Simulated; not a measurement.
# SiGeH4 (singlet): one geometry, many settings at distance Ge2–H6 = 2.824 Å

Aim: run SiGeH4 (singlet) at one geometry under a spread of methods and options, and see what each costs and gives.

Computed with an electronic-structure code, Gaussian basis. Level: the settings change from run to run.

15 further runs of the same task are left out: 10 that didn't finish, 5 set aside as unsound or not needed.

**1. The system**

The geometry derives from a PBE0/def2-TZVP stationary point (not a proven minimum). One bond is set to the value named and the two fragments are kept rigid. No spin-orbit coupling is included. The filled d shell of Ge may be among the frozen orbitals whatever the setting's name suggests; the logs give the count.

6 atoms, charge 0, spin multiplicity 1.

Atoms are counted from 1 here; the program's logs count them from 0.

Bond lengths: Si1–Ge2 2.430 Å, Si1–H3 1.526 Å, Ge2–H4 1.541 Å, Ge2–H5 1.545 Å. Angles: Ge2–Si1–H3 88.8°, Si1–Ge2–H4 114.3°, Si1–Ge2–H5 109.5°, H4–Ge2–H5 107.4°.

**2. HF/cc-pVDZ**

in.yaml

```yaml
crystal:
  periodic: [false, false, false]
  atoms:
    - {symbol: Si, position_ang: [0.009011, -0.099522, 1.773167]}
    - {symbol: Ge, position_ang: [0.009530, 0.006775, -0.654072]}
    - {symbol: H, position_ang: [0.011698, 1.426196, 1.808185]}
    - {symbol: H, position_ang: [-0.021821, -1.367498, -1.349886]}
    - {symbol: H, position_ang: [1.279518, 0.741388, -1.138591]}
    - {symbol: H, position_ang: [-2.207266, 1.484780, -1.590176]}
basis:
  gaussian: {orbitals: cc-pVDZ}
magnetization: {spin_polarized: false}
hamiltonian: {xc: hf}
scf: {lower_state_search: light}
output: {orbitals: {seedname: orbitals}}
```

Run with:

```console
dft run in.yaml --threads 1 --pin off --events-out ev --progress --plain --max-ram 2393MiB
```

Output:

```text
Functional definition: HF
  name "HF"
  cite "Fock, Z. Phys. 61, 126 (1930) doi:10.1007/BF01340294"
  parent pbe
  exchange = exact_x
  correlation = 0
683 factors; integrals over basis functions are off by at most 1.3e-3 eV
mean field evaluation 1: about -64391.6238 eV, gradient 1.2e1 eV
mean field evaluation 2: about -64391.6392 eV, gradient 1.2e1 eV
mean field evaluation 4: about -64392.6849 eV, gradient 1.7e0 eV
mean field evaluation 8: about -64392.7185 eV, gradient 2.0e-1 eV
mean field evaluation 16: about -64387.4957 eV, gradient 8.5e0 eV
mean field -64392.71940417 eV, -2366.3887911504 hartree, gradient 1.8e-5 eV, S^2 0.000000; 0 other end points of the search recorded, 0 dependent functions left out
reference -64392.71940417 eV, -2366.3887911504 hartree; 25, 25 occupied and 40, 40 virtual orbitals, 683 factors
Total energy: -64392.71940417 eV, -2366.3887911504 hartree
```

Wall time 1.1 s (1 thread of Arm Neoverse V1, shared host).

**3. HF/6-31G**

Changes to in.yaml since step 2:

```diff
@@ -10,3 +10,3 @@
 basis:
-  gaussian: {orbitals: cc-pVDZ}
+  gaussian: {orbitals: 6-31G, fitting: {mean_field: def2-universal-jkfit}}
 magnetization: {spin_polarized: false}
```

Same command.

Output:

```text
Functional definition: HF
  name "HF"
  cite "Fock, Z. Phys. 61, 126 (1930) doi:10.1007/BF01340294"
  parent pbe
  exchange = exact_x
  correlation = 0
466 factors; integrals over basis functions are off by at most 1.7e-1 eV
mean field evaluation 1: about -64381.9821 eV, gradient 1.1e1 eV
mean field evaluation 2: about -64382.6912 eV, gradient 4.0e0 eV
mean field evaluation 4: about -64382.8189 eV, gradient 5.6e-1 eV
mean field evaluation 8: about -64373.2944 eV, gradient 3.0e1 eV
mean field evaluation 16: about -64382.8189 eV, gradient 5.6e-1 eV
mean field -64382.82317115 eV, -2366.0251112947 hartree, gradient 2.0e-5 eV, S^2 0.000000; 0 other end points of the search recorded, 0 dependent functions left out
reference -64382.82317115 eV, -2366.0251112947 hartree; 25, 25 occupied and 25, 25 virtual orbitals, 466 factors
Total energy: -64382.82317115 eV, -2366.0251112947 hartree
```

Wall time 0.36 s (1 thread of Arm Neoverse V1, shared host).

**4. CCSD on RHF/STO-3G**

Changes to in.yaml since step 3:

```diff
@@ -10,6 +10,6 @@
 basis:
-  gaussian: {orbitals: 6-31G, fitting: {mean_field: def2-universal-jkfit}}
+  gaussian: {orbitals: STO-3G}
 magnetization: {spin_polarized: false}
-hamiltonian: {xc: hf}
+correlation: {method: ccsd, electrons: outside_noble_gas, diis_vectors: 4}
 scf: {lower_state_search: light}
-output: {orbitals: {seedname: orbitals}}
+output: {forces: true}
```

Launched as before.

Output, shortened:

```text
Functional definition: HF
  name "HF"
  cite "Fock, Z. Phys. 61, 126 (1930) doi:10.1007/BF01340294"
  parent pbe
[...]
324 factors; integrals over basis functions are off by at most 2.8e-5 eV
[...]
mean field -63657.58713860 eV, -2339.3731786814 hartree, gradient 8.5e-6 eV, S^2 0.000000; 2 other end points of the search recorded, 0 dependent functions left out; unrestricted orbitals would lower it
[...]
unrestricted determinant -63660.23473757 eV, -2339.4704761488 hartree, S^2 1.1482
19 core orbitals not correlated, not the lowest: weight in the atoms' cores, before any rotation towards them, 0.888 or more for the frozen orbitals, at most 0.106 for the correlated occupied ones
reference -63657.58713860 eV, -2339.3731786814 hartree; 6, 6 occupied and 6, 6 virtual orbitals, 324 factors
second order -3.07717981 eV of doubles, -0.00000000 eV of singles
cycle   1  -3.75970027 eV  change    -1.2e0 eV  update   1.6e-1
[...]
cycle  21  -5.18891982 eV  change    4.2e-6 eV  update   1.6e-6
WARN: these amplitudes may be one of several solutions (largest doubles amplitude 0.49, level shift 2.88 eV)
[...]
Total energy: -63662.77605843 eV, -2339.5638679677 hartree
Atom 0 at     0.009011    -0.099522     1.773167 Å, force    -0.115045     0.866111    -1.087337 eV/Å
Atom 1 at     0.009530     0.006775    -0.654072 Å, force     0.057007     0.005103    -0.411570 eV/Å
Atom 2 at     0.011698     1.426196     1.808185 Å, force     0.044715    -0.685057     0.185199 eV/Å
Atom 3 at    -0.021821    -1.367498    -1.349886 Å, force     0.072425     1.361231     0.532408 eV/Å
Atom 4 at     1.279518     0.741388    -1.138591 Å, force    -1.280744    -0.729820     0.288271 eV/Å
Atom 5 at    -2.207266     1.484780    -1.590176 Å, force     1.221643    -0.817567     0.493030 eV/Å
Dipole moment:    -0.005439    -0.040382     0.252208 e Å
```

Wall time 1.7 s (1 thread of Arm Neoverse V1, shared host).

From the report: correlation -5.1889 eV; T1 0.029; largest double amplitude 0.49. The report flags that the cluster equations may have other roots.

**5. MP2 on UHF/STO-3G**

Changes to in.yaml since step 4:

```diff
@@ -11,5 +11,3 @@
   gaussian: {orbitals: STO-3G}
-magnetization: {spin_polarized: false}
-correlation: {method: ccsd, electrons: outside_noble_gas, diis_vectors: 4}
-scf: {lower_state_search: light}
-output: {forces: true}
+magnetization: {spin_polarized: true, initial_magnetization: 0}
+correlation: {method: mp2, electrons: outside_noble_gas}
```

Launched as before.

Output, shortened:

```text
Functional definition: HF
  name "HF"
  cite "Fock, Z. Phys. 61, 126 (1930) doi:10.1007/BF01340294"
  parent pbe
[...]
324 factors; integrals over basis functions are off by at most 2.8e-5 eV
[...]
mean field -63660.23473757 eV, -2339.4704761489 hartree, gradient 2.1e-6 eV, S^2 1.148153; 9 other end points of the search recorded, 0 dependent functions left out
19 core orbitals not correlated, not the lowest: weight in the atoms' cores, before any rotation towards them, 0.736 or more for the frozen orbitals, at most 0.260 for the correlated occupied ones
reference -63660.23473757 eV, -2339.4704761489 hartree; 6, 6 occupied and 6, 6 virtual orbitals, 324 factors
second order -1.44922227 eV of doubles, -0.00000000 eV of singles
Total energy: -63661.68395984 eV, -2339.5237340848 hartree
```

Run time: 1.1 s. Hardware: 1 thread of Arm Neoverse V1, shared host.

From the report: ⟨S²⟩ of the determinant 1.148 (pure singlet: 0.00). The determinant is far from a pure spin state, so its energy mixes those of several spin states (harmless only where they are near-degenerate, as at dissociation).

**6. HF/STO-3G**

Changes to in.yaml since step 5:

```diff
@@ -11,3 +11,4 @@
   gaussian: {orbitals: STO-3G}
-magnetization: {spin_polarized: true, initial_magnetization: 0}
-correlation: {method: mp2, electrons: outside_noble_gas}
+magnetization: {spin_polarized: false}
+hamiltonian: {xc: hf}
+output: {orbitals: {seedname: orbitals}}
```

The command is unchanged.

Output:

```text
Functional definition: HF
  name "HF"
  cite "Fock, Z. Phys. 61, 126 (1930) doi:10.1007/BF01340294"
  parent pbe
  exchange = exact_x
  correlation = 0
324 factors; integrals over basis functions are off by at most 2.8e-5 eV
mean field evaluation 1: about -63654.1787 eV, gradient 1.7e1 eV
mean field evaluation 2: about -63654.1896 eV, gradient 1.7e1 eV
mean field evaluation 4: about -63657.5181 eV, gradient 2.2e0 eV
mean field evaluation 8: about -63657.5900 eV, gradient 4.1e-5 eV
mean field evaluation 16: about -63646.9291 eV, gradient 2.5e1 eV
mean field -63657.58713860 eV, -2339.3731786814 hartree, gradient 1.3e-5 eV, S^2 0.000000; 0 other end points of the search recorded, 0 dependent functions left out
reference -63657.58713860 eV, -2339.3731786814 hartree; 25, 25 occupied and 6, 6 virtual orbitals, 324 factors
Total energy: -63657.58713860 eV, -2339.3731786814 hartree
```

It took 0.21 s on 1 thread of Arm Neoverse V1, shared host.

**7. HF/cc-pVDZ**

Changes to in.yaml since step 6:

```diff
@@ -10,3 +10,3 @@
 basis:
-  gaussian: {orbitals: STO-3G}
+  gaussian: {orbitals: cc-pVDZ}
 magnetization: {spin_polarized: false}
```

The command is unchanged.

Output:

```text
Functional definition: HF
  name "HF"
  cite "Fock, Z. Phys. 61, 126 (1930) doi:10.1007/BF01340294"
  parent pbe
  exchange = exact_x
  correlation = 0
683 factors; integrals over basis functions are off by at most 1.3e-3 eV
mean field evaluation 1: about -64391.6238 eV, gradient 1.2e1 eV
mean field evaluation 2: about -64391.6392 eV, gradient 1.2e1 eV
mean field evaluation 4: about -64392.6849 eV, gradient 1.7e0 eV
mean field evaluation 8: about -64392.7185 eV, gradient 2.0e-1 eV
mean field evaluation 16: about -64387.4957 eV, gradient 8.5e0 eV
mean field -64392.71940417 eV, -2366.3887911504 hartree, gradient 1.8e-5 eV, S^2 0.000000; 0 other end points of the search recorded, 0 dependent functions left out
reference -64392.71940417 eV, -2366.3887911504 hartree; 25, 25 occupied and 40, 40 virtual orbitals, 683 factors
Total energy: -64392.71940417 eV, -2366.3887911504 hartree
```

Wall time 1.1 s (1 thread of Arm Neoverse V1, shared host).

**8. BCCD on RHF/cc-pVDZ**

Changes to in.yaml since step 7:

```diff
@@ -12,3 +12,5 @@
 magnetization: {spin_polarized: false}
-hamiltonian: {xc: hf}
-output: {orbitals: {seedname: orbitals}}
+hamiltonian: {pseudopotentials: {relativity: none}}
+correlation: {method: bccd, electrons: outside_noble_gas}
+accuracy: high
+scf: {lower_state_search: off}
```

Same command.

Output, shortened:

```text
Functional definition: HF
  name "HF"
  cite "Fock, Z. Phys. 61, 126 (1930) doi:10.1007/BF01340294"
  parent pbe
[...]
1422 factors; integrals over basis functions are off by at most 4.6e-9 eV
[...]
mean field -64392.71950111 eV, -2366.3887947129 hartree, gradient 2.7e-8 eV, S^2 0.000000; 0 other end points of the search recorded, 0 dependent functions left out
19 core orbitals not correlated: weight in the atoms' cores, before any rotation towards them, 1.000 or more for the frozen orbitals, at most 0.000 for the correlated occupied ones
reference -64392.71950111 eV, -2366.3887947129 hartree; 6, 6 occupied and 40, 40 virtual orbitals, 1422 factors
second order -5.29240309 eV of doubles, -0.00000000 eV of singles
cycle   1  -6.33885922 eV  change    -1.0e0 eV  update   1.3e-1
[...]
cycle  34  -7.01010745 eV  change  -8.2e-10 eV  update   1.3e-9
Total energy: -64399.72960857 eV, -2366.6464114102 hartree
Checks for a lower state left out: stability, starts, cluster_reference, orbital_swaps, neighbouring_geometries, increment
```

Wall time 4.8 s (1 thread of Arm Neoverse V1, shared host).

From the report: correlation -7.0101 eV; largest double amplitude 0.26.

**9. CCSD(T)/cc-pVDZ**

Changes to in.yaml since step 8:

```diff
@@ -12,5 +12,6 @@
 magnetization: {spin_polarized: false}
-hamiltonian: {pseudopotentials: {relativity: none}}
-correlation: {method: bccd, electrons: outside_noble_gas}
+hamiltonian: {xc: {name: B3LYP}}
+correlation: {method: ccsd_t, electrons: valence}
 accuracy: high
-scf: {lower_state_search: off}
+scf: {lower_state_search: full}
+output: {forces: true}
```

The command is unchanged.

Output, shortened:

```text
Functional definition: B3LYP
  name "B3LYP"
  cite "Stephens, Devlin, Chabalowski & Frisch, J. Phys. Chem. 98, 11623 (1994) doi:10.1021/j100096a001"
  cite "Becke, Phys. Rev. A 38, 3098 (1988) doi:10.1103/PhysRevA.38.3098"
  cite "Lee, Yang & Parr, Phys. Rev. B 37, 785 (1988) doi:10.1103/PhysRevB.37.785"
  cite "Vosko, Wilk & Nusair, Can. J. Phys. 58, 1200 (1980) doi:10.1139/p80-159"
[...]
1422 factors; integrals over basis functions are off by at most 4.6e-9 eV
[...]
mean field -64457.01666348 eV, -2368.7516718478 hartree, gradient 3.2e-8 eV, S^2 0.000000; 0 other end points of the search recorded, 0 dependent functions left out; unrestricted orbitals would lower it
[...]
unrestricted determinant -64394.05570072 eV, -2366.4378991429 hartree, S^2 1.2420
[...]
second order -6.50253114 eV of doubles, -0.51348124 eV of singles
cycle   1  -7.54088811 eV  change   -5.4e-1 eV  update   1.4e-1
[...]
cycle  32  -8.19270896 eV  change   -1.7e-9 eV  update  7.9e-10
perturbative correction -0.41155478 eV, -0.0151243592 hartree
[...]
Total energy: -64400.57742135 eV, -2366.6775679553 hartree
Atom 0 at     0.009011    -0.099522     1.773167 Å, force    -0.195868     0.079602    -0.145621 eV/Å
Atom 1 at     0.009530     0.006775    -0.654072 Å, force    -0.643353     0.298538     0.066889 eV/Å
Atom 2 at     0.011698     1.426196     1.808185 Å, force     0.064379     0.097228     0.130696 eV/Å
Atom 3 at    -0.021821    -1.367498    -1.349886 Å, force    -0.102469    -0.020236    -0.237348 eV/Å
Atom 4 at     1.279518     0.741388    -1.138591 Å, force    -0.033624     0.162026    -0.194701 eV/Å
Atom 5 at    -2.207266     1.484780    -1.590176 Å, force     0.910936    -0.617157     0.380086 eV/Å
Dipole moment:     0.111604    -0.051876     0.149045 e Å
```

It took 38 s on 1 thread of Arm Neoverse V1, shared host; peak memory 0.32 GiB.

From the report: correlation -8.6043 eV; T1 0.018; largest double amplitude 0.25. The orbitals are Kohn-Sham ones, so correlation energy and T1 don't compare with those on Hartree-Fock orbitals.

**10. CCSD(T) on RHF/aug-cc-pVDZ**

Changes to in.yaml since step 9:

```diff
@@ -10,8 +10,5 @@
 basis:
-  gaussian: {orbitals: cc-pVDZ}
+  gaussian: {orbitals: aug-cc-pVDZ}
 magnetization: {spin_polarized: false}
-hamiltonian: {xc: {name: B3LYP}}
-correlation: {method: ccsd_t, electrons: valence}
-accuracy: high
-scf: {lower_state_search: full}
+correlation: {method: ccsd_t, electrons: outside_noble_gas}
 output: {forces: true}
```

Launched as before.

Output, shortened:

```text
Functional definition: HF
  name "HF"
  cite "Fock, Z. Phys. 61, 126 (1930) doi:10.1007/BF01340294"
  parent pbe
[...]
1022 factors; integrals over basis functions are off by at most 1.0e-3 eV
[...]
mean field -64392.85921392 eV, -2366.3939290640 hartree, gradient 1.9e-6 eV, S^2 0.000000; 1 other end points of the search recorded, 0 dependent functions left out; unrestricted orbitals would lower it
[...]
unrestricted determinant -64394.12275444 eV, -2366.4403633214 hartree, S^2 1.2441
19 core orbitals not correlated: weight in the atoms' cores, before any rotation towards them, 1.000 or more for the frozen orbitals, at most 0.000 for the correlated occupied ones
reference -64392.85921392 eV, -2366.3939290640 hartree; 6, 6 occupied and 74, 74 virtual orbitals, 1022 factors
second order -5.54703812 eV of doubles, -0.00000000 eV of singles
cycle   1  -6.57060056 eV  change    -1.0e0 eV  update   1.3e-1
[...]
cycle  17  -7.26029810 eV  change   -7.1e-7 eV  update   1.6e-6
perturbative correction -0.35299432 eV, -0.0129723020 hartree
[...]
Total energy: -64400.47250634 eV, -2366.6737123998 hartree
Atom 0 at     0.009011    -0.099522     1.773167 Å, force    -0.200909     0.038950    -0.025201 eV/Å
Atom 1 at     0.009530     0.006775    -0.654072 Å, force    -0.784748     0.394383     0.039276 eV/Å
Atom 2 at     0.011698     1.426196     1.808185 Å, force     0.057206     0.130463     0.113303 eV/Å
Atom 3 at    -0.021821    -1.367498    -1.349886 Å, force    -0.126270    -0.150877    -0.303623 eV/Å
Atom 4 at     1.279518     0.741388    -1.138591 Å, force     0.087305     0.243695    -0.236872 eV/Å
Atom 5 at    -2.207266     1.484780    -1.590176 Å, force     0.967415    -0.656615     0.413116 eV/Å
Dipole moment:     0.162495    -0.091480     0.171868 e Å
```

Run time: 36 s. Hardware: 1 thread of Arm Neoverse V1, shared host; peak memory 0.43 GiB.

From the report: correlation -7.6133 eV; T1 0.041; largest double amplitude 0.21.

**11. All runs side by side**

 † marks a result that the program doubts.

| level | correlated | functions | energy (eV) | time |
| --- | --- | --- | --- | --- |
| HF/cc-pVDZ |  | 65 | -64392.7194 | 1.1 s |
| HF/6-31G |  | 50 | -64382.8232 | 0.36 s |
| CCSD on RHF/STO-3G † | outside noble gas | 31 | -63662.7761 | 1.7 s |
| MP2 on UHF/STO-3G | outside noble gas | 31 | -63661.6840 | 1.1 s |
| HF/STO-3G |  | 31 | -63657.5871 | 0.21 s |
| HF/cc-pVDZ |  | 65 | -64392.7194 | 1.1 s |
| BCCD on RHF/cc-pVDZ | outside noble gas | 65 | -64399.7296 | 4.8 s |
| CCSD(T)/cc-pVDZ (on B3LYP orbitals) | valence | 65 | -64400.5774 | 38 s |
| CCSD(T) on RHF/aug-cc-pVDZ | outside noble gas | 99 | -64400.4725 | 36 s |

**12. Results**

| quantity | value |
| --- | --- |
| runs | 9 |
| quickest | HF/STO-3G, 0.21 s |
| slowest | CCSD(T)/cc-pVDZ (on B3LYP orbitals), 38 s |

Total energies in different bases, with other cores or another treatment of relativity can't be set against each other. CCSD(T)/cc-pVDZ (on B3LYP orbitals) took 179 times as long as HF/STO-3G; the jobs differ in more than the method.
